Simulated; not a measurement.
# InP: scans of the energy surface, part 2 of 3

This session takes InP and sets out to compute the harmonic modes and trace the energy along mode 4.

DFT PBE, scalar-relativistic, plane waves, PAW. Earlier steps stand in the parts before.

## Step 8: Changing settings: ecutwfc 18.4 Ry, occupations.method fermi_dirac, occupations.width 0.001

Input file input.yaml:

```yaml
crystal:
  lattice:
    - [4.1681106533, 0.0, 0.0]
    - [-2.0840553266, 3.6096897115, 0.0]
    - [0.0, 0.0, 6.83999007]
  atoms:
    - { symbol: In, position: [0.637876644, 0.3333333333, 0.50019625] }
    - { symbol: In, position: [0.362123356, 0.6666666667, 0.00019625] }
    - { symbol: P, position: [0.6924484868, 0.3333333333, 0.87480475] }
    - { symbol: P, position: [0.3075515132, 0.6666666667, 0.37480475] }
basis:
  ecutwfc: "18.4 Ry"
kpoints:
  mp_grid: { grid: [6, 6, 4] }
hamiltonian:
  xc: pbe
scf:
  occupations: { method: fermi_dirac, width: 0.001 }
output:
  forces: true
  eigenvalues: true
  stress: true
```

Command:

```console
$ dft run input.yaml --threads 2 --pin off --max-ram 5120MiB --backend cpu --events-out ev --progress --plain --runs-dir out
```

What it wrote (excerpt; [...] marks lines left out):

```text
Warning: basis.ecutwfc = 250.34475346308957 eV is below the records' recommended 420 eV, and the density's cutoff is lower with it unless basis.ecutrho_ratio is high enough to keep the records' density cutoff: compare with a run at a higher cutoff
Warning: RAYON_NUM_THREADS=2 ignored (pool sized by the plan → 2); use --threads N
[...]
Pseudopotentials: kind: paw
Pseudopotential: In, paw, valence charge 13, recommended cutoff 420 eV (normal), In.paw
Pseudopotential: P, paw, valence charge 5, recommended cutoff 420 eV (normal), P.paw
Functional definition: PBE
[...]
Free energy (F): -12705.744191 eV
[...]
E sigma→0 (E₀):  -12705.744191 eV
Fermi energy:    7.131247 eV
[...]
--- Forces (eV/Å), atoms counted from 1 ---
  atom   1  In     0.13449738    -0.02715097     0.04989021
  atom   2  In    -0.13449738     0.02715097     0.04989021
  atom   3  P     -0.03413634    -0.00191825    -0.04988932
  atom   4  P      0.03413634     0.00191825    -0.04988932
[...]
--- Stress (GPa, compression-positive) ---
        1.586375       0.159936       0.000000
        0.159936       1.674548       0.000000
        0.000000       0.000000       1.390803
  P = ⅓ Tr σ = 1.5506 GPa (15.506 kbar)
--- Band table (eV; the first three rows and the last of 60) ---
[... band rows left out ...]
[...]
```

It took 2.5 s on 2 threads of Intel Xeon Platinum 8488C (Sapphire Rapids), shared host; peak memory 0.42 GiB.

```tsv
run	ending	energy change	pressure (GPa)	gap (eV)	force (eV/Å)	cycles	time
step 7	converged	0	1.6	0.60	0.14	6	5.1 s
variant	converged	+551.1 meV/atom (σ→0)	1.6	0.65	0.15	7	2.5 s
```

Changing the cutoff and smearing moves the energy by +551.1 meV/atom (σ→0 values), and the gap on the mesh goes from 0.60 to 0.65 eV. The log warns that the cutoff is under what these potentials recommend, so the shift holds truncation error. The variant is not converged in its settings.

## Step 9: x = 0.090 Å

Input file input.yaml:

```yaml
crystal:
  lattice:
    - [4.1681106533, 0.0, 0.0]
    - [-2.0840553266, 3.6096897115, 0.0]
    - [0.0, 0.0, 6.83999007]
  atoms:
    - { symbol: In, position: [0.6882591836, 0.3333333333, 0.50019625] }
    - { symbol: In, position: [0.3117408164, 0.6666666667, 0.00019625] }
    - { symbol: P, position: [0.6473303016, 0.3333333333, 0.87480475] }
    - { symbol: P, position: [0.3526696984, 0.6666666667, 0.37480475] }
basis:
  ecutwfc: 420
kpoints:
  mp_grid: { grid: [6, 6, 4] }
hamiltonian:
  xc: pbe
scf:
  occupations: { method: gaussian, width: 0.05 }
output:
  forces: true
  stress: true
  eigenvalues: true
```

Command:

```console
$ dft run input.yaml --threads 2 --pin off --max-ram 5120MiB --backend cpu --events-out ev --progress --plain --runs-dir out
```

What it wrote (excerpt; [...] marks lines left out):

```text
Warning: RAYON_NUM_THREADS=2 ignored (pool sized by the plan → 2); use --threads N
[...]
[... 4 set-up lines as earlier in the session ...]
[...]
Crystal: 4 atoms, lattice volume = 102.912 Å³
[...]
  atom   1  In    -0.09439129    -0.00569414     0.02950314
  atom   2  In     0.09439129     0.00569414     0.02950314
  atom   3  P      0.02436663    -0.00083241    -0.02949896
  atom   4  P     -0.02436663     0.00083241    -0.02949896
[...]
--- Stress (GPa, compression-positive) ---
        1.721943      -0.128081       0.000000
       -0.128081       1.781187       0.000000
        0.000000       0.000000       1.524073
  P = ⅓ Tr σ = 1.6757 GPa (16.757 kbar)
--- Band table (eV; the first three rows and the last of 60) ---
[... band rows left out ...]
[...]
```

Run time: 4.1 s. Hardware: 2 threads of Intel Xeon Platinum 8488C (Sapphire Rapids), shared host; peak memory 0.46 GiB.

## Step 10: Variant: mp_grid.grid [2, 2, 1], n_extra_bands 8

Edit input.yaml of step 9 so:

```diff
@@ -13,3 +13,3 @@
 kpoints:
-  mp_grid: { grid: [6, 6, 4] }
+  mp_grid: { grid: [2, 2, 1] }
 hamiltonian:
@@ -18,5 +18,6 @@
   occupations: { method: gaussian, width: 0.05 }
+  n_extra_bands: 8
 output:
   forces: true
+  eigenvalues: true
   stress: true
-  eigenvalues: true
```

Command:

```console
$ dft run input.yaml --threads 2 --pin off --max-ram 5120MiB --backend cpu --events-out ev --progress --plain --runs-dir out
```

What it wrote (excerpt; [...] marks lines left out):

```text
Warning: RAYON_NUM_THREADS=2 ignored (pool sized by the plan → 2); use --threads N
scf.n_extra_bands = 8 over 18 filled bands (N_el = 36.0): the run solves 26 bands
[...]
[... 4 set-up lines as earlier in the session ...]
[...]
Crystal: 4 atoms, lattice volume = 102.912 Å³
[...]
--- Forces (eV/Å), atoms counted from 1 ---
  atom   1  In    -0.08730256    -0.00781638     0.16086589
  atom   2  In     0.08730256     0.00781638     0.16086589
  atom   3  P     -0.04584584     0.00485343    -0.16089082
  atom   4  P      0.04584584    -0.00485343    -0.16089082
[...]
--- Stress (GPa, compression-positive) ---
        5.951715       0.179591       0.000000
        0.179591       6.041913       0.000000
        0.000000       0.000000      -4.618658
  P = ⅓ Tr σ = 2.4583 GPa (24.583 kbar)
--- Band table (eV) ---
[... band rows left out ...]
[...]
```

It took 0.51 s on 2 threads of Intel Xeon Platinum 8488C (Sapphire Rapids), shared host; peak memory 0.35 GiB.

```tsv
run	ending	energy change	pressure (GPa)	gap (eV)	force (eV/Å)	cycles	time
step 9	converged	0	1.7	0.62	0.10	6	4.1 s
variant	converged	+383.9 meV/atom	2.5	0.55	0.18	7	0.51 s
```

Changing the k-point mesh and band count moves the energy by +383.9 meV/atom, and the pressure goes from 1.7 to 2.5 GPa, the gap on the mesh goes from 0.62 to 0.55 eV and the largest force goes from 0.10 to 0.18 eV/Å. Sampling errors of the energy have no fixed sign. Of the settings changed, the mesh is the one that moves energies this far. A gap read on a mesh depends on which points the mesh holds, and a coarse mesh shifts the density too. Cost: 7 SCF cycles against 6, 0.51 s against 4.1 s. These settings are too coarse to quote as the system's properties.

## Step 11: x = -0.060 Å

Input file input.yaml:

```yaml
crystal:
  lattice:
    - [4.1681106533, 0.0, 0.0]
    - [-2.0840553266, 3.6096897115, 0.0]
    - [0.0, 0.0, 6.83999007]
  atoms:
    - { symbol: In, position: [0.6522716554, 0.3333333333, 0.50019625] }
    - { symbol: In, position: [0.3477283446, 0.6666666667, 0.00019625] }
    - { symbol: P, position: [0.6795575767, 0.3333333333, 0.87480475] }
    - { symbol: P, position: [0.3204424233, 0.6666666667, 0.37480475] }
basis:
  ecutwfc: 420
kpoints:
  mp_grid: { grid: [6, 6, 4] }
hamiltonian:
  xc: pbe
scf:
  occupations: { method: gaussian, width: 0.05 }
output:
  forces: true
  stress: true
  eigenvalues: true
```

Command:

```console
$ dft run input.yaml --threads 2 --pin off --max-ram 5120MiB --backend cpu --events-out ev --progress --plain --runs-dir out
```

What it wrote (excerpt; [...] marks lines left out):

```text
Warning: RAYON_NUM_THREADS=2 ignored (pool sized by the plan → 2); use --threads N
[...]
[... 4 set-up lines as earlier in the session ...]
[...]
Crystal: 4 atoms, lattice volume = 102.912 Å³
[...]
  atom   1  In     0.06238832    -0.00253473     0.01451108
  atom   2  In    -0.06238832     0.00253473     0.01451108
  atom   3  P     -0.01558029    -0.00035760    -0.01450495
  atom   4  P      0.01558029     0.00035760    -0.01450495
[...]
--- Stress (GPa, compression-positive) ---
        1.744384       0.085301       0.000000
        0.085301       1.770609       0.000000
        0.000000       0.000000       1.627356
  P = ⅓ Tr σ = 1.7141 GPa (17.141 kbar)
--- Band table (eV; the first three rows and the last of 60) ---
[... band rows left out ...]
[...]
```

Wall time 4.1 s (2 threads of Intel Xeon Platinum 8488C (Sapphire Rapids), shared host); peak memory 0.47 GiB.

## Step 12: At x = 0.030 Å

Input file input.yaml:

```yaml
crystal:
  lattice:
    - [4.1681106533, 0.0, 0.0]
    - [-2.0840553266, 3.6096897115, 0.0]
    - [0.0, 0.0, 6.83999007]
  atoms:
    - { symbol: In, position: [0.6738641723, 0.3333333333, 0.50019625] }
    - { symbol: In, position: [0.3261358277, 0.6666666667, 0.00019625] }
    - { symbol: P, position: [0.6602212116, 0.3333333333, 0.87480475] }
    - { symbol: P, position: [0.3397787884, 0.6666666667, 0.37480475] }
basis:
  ecutwfc: 420
kpoints:
  mp_grid: { grid: [6, 6, 4] }
hamiltonian:
  xc: pbe
scf:
  occupations: { method: gaussian, width: 0.05 }
output:
  forces: true
  stress: true
  eigenvalues: true
  write_density: true
  write_potential: true
  elf: true
  volumetric_format: npy
```

Command:

```console
$ dft run input.yaml --threads 2 --pin off --max-ram 5120MiB --backend cpu --events-out ev --progress --plain --runs-dir out
```

What it wrote:

```text
Warning: RAYON_NUM_THREADS=2 ignored (pool sized by the plan → 2); use --threads N
[... 9 set-up lines as earlier in the session ...]
Crystal: 4 atoms, lattice volume = 102.912 Å³
Basis set: ecut = 420 eV, 1985 PW (Γ), exchange–correlation on 60×60×96 points (8 copies of the dense FFT grid, shifted against one another)
Bands: 22, of which v1, the nominal top of the filled ones, is band 18 counted from 1 (17 counted from 0)
Symmetry: 2 space group operations
Space group: P21 (ITA 4), of the structure as read, at distance tolerance 4.7e-5 Å
k-points: 60 of 144 (time reversal used)
[... 8 set-up lines as earlier in the session ...]
SCF iter   1: F=—  HF=-12707.972466 eV  |F-HF|=—  |Δ(HF+E_count)|=         —  Δρ=1.75e-3  dr2=6.50e-3  ethr=1.77e-3  ⟨swp⟩=7.2  Hψ=7148  notcnv=0
preconditioner: auto → Resta (q_TF=auto, 2.290 Å⁻¹)  ε∞=3.8  [insulator: Δε(μ)=0.628 eV  Ē_g=13.231 eV  σ=0.050 eV  W_gap=1.00  n_scr=22 (ndim 8)  ℏωp=22.0 eV  f_vac=0.033  D(μ)=0.00/eV (n_scr^D=0)  ε∞_Penn≈3.8]
SCF iter   2: F=—  HF=-12707.966199 eV  |F-HF|=—  |Δ(HF+E_count)|=   6.27e-3  Δρ=8.80e-4  dr2=9.80e-4  ethr=1.80e-5  ⟨swp⟩=2.6  Hψ=2983  notcnv=0
SCF iter   3: F=—  HF=-12707.966047 eV  |F-HF|=—  |Δ(HF+E_count)|=   1.52e-4  Δρ=2.89e-4  dr2=1.62e-4  ethr=2.72e-6  ⟨swp⟩=2.9  Hψ=2467  notcnv=0
SCF iter   4: F=—  HF=-12707.966098 eV  |F-HF|=—  |Δ(HF+E_count)|=   5.08e-5  Δρ=1.24e-4  dr2=2.10e-5  ethr=4.51e-7  ⟨swp⟩=2.0  Hψ=1718  notcnv=0
SCF iter   5: F=—  HF=-12707.966114 eV  |F-HF|=—  |Δ(HF+E_count)|=   1.59e-5  Δρ=2.27e-5  dr2=6.09e-7  ethr=5.84e-8  ⟨swp⟩=3.0  Hψ=2800  notcnv=0
SCF iter   6: F=-12707.966115 eV  HF=-12707.966115 eV  |F-HF|=6.86e-8  |Δ(HF+E_count)|=   9.64e-7  Δρ=3.77e-6  dr2=2.06e-8  ethr=2.78e-10  ⟨swp⟩=12.4  Hψ=10777  notcnv=0
SCF 1 converged in 6 iterations: F = -12707.966115 eV  dr2 = 2.06e-8
SCF converged after 6 iterations
Free energy (F): -12707.966115 eV
Harris-Foulkes:  -12707.966115 eV  (|F-HF|=6.86e-8)
Internal energy: -12707.966115 eV  (E = F + TS)
E sigma→0 (E₀):  -12707.966115 eV
Fermi energy:    7.100361 eV
--- Per-component energies (eV) ---
  E_band       = -112.268154
  E_kinetic    = 626.258530
  E_local      = -2827.941839  (includes V_loc(G=0)·N_el)
  E_nonlocal   = 802.855337
  E_hartree    = 1115.267049
  E_xc         = -552.755893
  E_vxc        = -319.153765  (∫ρ·V_xc dr)
  E_paw        = -9450.498817  (= ΣΔE_a)
  E_vpaw       = -624.824295  (= ΣTr[D̂ρ^β])
  E_aug_tail   = 0.000058  (compensation charges beyond the density's cutoff)
  E_ewald      = -2421.150541
  E_smearing   = -0.000000  (= −TS)
  E_closure    = 0.000000  (closes the sum)
  Σ components = -12707.966115   (vs F -12707.966115, Δ=0.00e0)
--- Forces (eV/Å), atoms counted from 1 ---
  atom   1  In    -0.03102991    -0.00063413     0.00537644
  atom   2  In     0.03102991     0.00063413     0.00537644
  atom   3  P      0.00758766    -0.00008661    -0.00536890
  atom   4  P     -0.00758766     0.00008661    -0.00536890
  max |Σ_I F_I| component: 1.51e-5 eV/Å
--- Stress (GPa, compression-positive) ---
        1.757639      -0.042622       0.000000
       -0.042622       1.764182       0.000000
        0.000000       0.000000       1.690531
  P = ⅓ Tr σ = 1.7375 GPa (17.375 kbar)
--- Band table (eV; the first three rows and the last of 60) ---
  k-point 0: bands = ["-7.5362", "-7.4258", "-7.4198", "-7.4182", "-7.3986", "-7.3969", "-7.3013", "-7.2981", "-7.2697", "-7.2666", "-4.6534", "-2.9938", "1.1035", "5.7589", "5.7690", "6.6638", "6.7506", "6.7793", "7.4214", "7.9641", "10.6769", "10.7641"]
  k-point 1: bands = ["-7.5203", "-7.4423", "-7.4171", "-7.4162", "-7.4023", "-7.4009", "-7.2956", "-7.2932", "-7.2731", "-7.2711", "-4.4822", "-3.3583", "1.7761", "5.1405", "5.8833", "5.8936", "6.5790", "6.6008", "8.1231", "8.5105", "10.8463", "10.8847"]
  k-point 2: bands = ["-7.4817", "-7.4817", "-7.4101", "-7.4101", "-7.4096", "-7.4096", "-7.2828", "-7.2828", "-7.2823", "-7.2823", "-4.0019", "-4.0019", "3.3071", "3.3071", "6.2082", "6.2082", "6.2213", "6.2213", "8.5299", "8.5299", "11.3038", "11.3038"]
  k-point 59: bands = ["-7.5637", "-7.5637", "-7.3737", "-7.3737", "-7.3603", "-7.3603", "-7.2964", "-7.2964", "-7.2670", "-7.2670", "-2.7114", "-2.7114", "1.1377", "1.1377", "5.0069", "5.0069", "5.0525", "5.0525", "8.5019", "8.5019", "10.0730", "10.0730"]
```

Wall time 5.9 s (2 threads of Intel Xeon Platinum 8488C (Sapphire Rapids), shared host); peak memory 0.44 GiB.

Density in a lattice plane of the grid's cell (edges 4.17 and 6.84 Å, at 0.333 of the third edge), which holds In and P.

Values in e/Å³, 12 rows by 8 columns:
```
 0.22  0.15  0.17  0.33  0.70  0.27  0.54  0.56
 0.15  0.08  0.10  0.26  0.63  0.30  0.51  0.48
 0.08  0.03  0.04  0.13  0.38  0.67  0.58  0.25
 0.06  0.03  0.03  0.08  0.23  0.44  0.39  0.17
 0.10  0.06  0.06  0.14  0.76  3.36  2.71  0.48
 0.20  0.14  0.14  0.25  1.96 10.44  8.29  1.12
 0.23  0.23  0.23  0.25  0.77  3.32  2.68  0.52
 0.16  0.20  0.19  0.15  0.16  0.26  0.24  0.16
 0.08  0.11  0.10  0.07  0.05  0.05  0.05  0.05
 0.06  0.08  0.07  0.05  0.03  0.03  0.03  0.04
 0.10  0.13  0.12  0.09  0.10  0.12  0.11  0.09
 0.19  0.21  0.19  0.22  0.37  0.51  0.47  0.29
```
Columns run along the first of these edges and rows up along the second, over one cell in 8 and 12 even steps from the bottom left corner. Atoms in the plane (fractional): In at (0.67, 0.50), P at (0.66, 0.87).

ELF in the same plane.

Ten even steps from '0' (0.00) to '9' (0.88):
```
42223699734898
63224798200598
63124797100598
42113688766887
31001478999986
10000256777753
10000123222222
21111222222222
23333222100132
35555322000022
56776422100122
67777522222223
67777632222224
56666432222223
34554311000012
12332100000000
12221100000000
22222122333322
22222346666654
32222578888886
```
Columns run along the first of these edges and rows up along the second, over one cell in 14 and 20 even steps from the bottom left corner. Atoms in the plane (fractional): In at (0.67, 0.50), P at (0.66, 0.87).

Both are smooth fields of the valence electrons: close to the nuclei they are not physical.

Outside the cores ELF peaks at 0.90 on the P–In line, 0.9 Å from P; 0.89 in the shell around P, 0.8 Å from P.

## Step 13: x = 0.105 Å

Input file input.yaml:

```yaml
crystal:
  lattice:
    - [4.1681106533, 0.0, 0.0]
    - [-2.0840553266, 3.6096897115, 0.0]
    - [0.0, 0.0, 6.83999007]
  atoms:
    - { symbol: In, position: [0.6918579365, 0.3333333333, 0.50019625] }
    - { symbol: In, position: [0.3081420635, 0.6666666667, 0.00019625] }
    - { symbol: P, position: [0.6441075741, 0.3333333333, 0.87480475] }
    - { symbol: P, position: [0.3558924259, 0.6666666667, 0.37480475] }
basis:
  ecutwfc: 420
kpoints:
  mp_grid: { grid: [6, 6, 4] }
hamiltonian:
  xc: pbe
scf:
  occupations: { method: gaussian, width: 0.05 }
output:
  forces: true
  stress: true
  eigenvalues: true
```

Command:

```console
$ dft run input.yaml --threads 2 --pin off --max-ram 5120MiB --backend cpu --events-out ev --progress --plain --runs-dir out
```

What it wrote (excerpt; [...] marks lines left out):

```text
Warning: RAYON_NUM_THREADS=2 ignored (pool sized by the plan → 2); use --threads N
[...]
[... 4 set-up lines as earlier in the session ...]
[...]
Crystal: 4 atoms, lattice volume = 102.912 Å³
[...]
  atom   1  In    -0.11072282    -0.00774254     0.03909407
  atom   2  In     0.11072282     0.00774254     0.03909407
  atom   3  P      0.02916760    -0.00115761    -0.03909068
  atom   4  P     -0.02916760     0.00115761    -0.03909068
[...]
--- Stress (GPa, compression-positive) ---
        1.707127      -0.149517       0.000000
       -0.149517       1.787973       0.000000
        0.000000       0.000000       1.458269
  P = ⅓ Tr σ = 1.6511 GPa (16.511 kbar)
--- Band table (eV; the first three rows and the last of 60) ---
[... band rows left out ...]
[...]
```

Run time: 4 s. Hardware: 2 threads of Intel Xeon Platinum 8488C (Sapphire Rapids), shared host; peak memory 0.46 GiB.

(Part 2 of 3 ends here.)
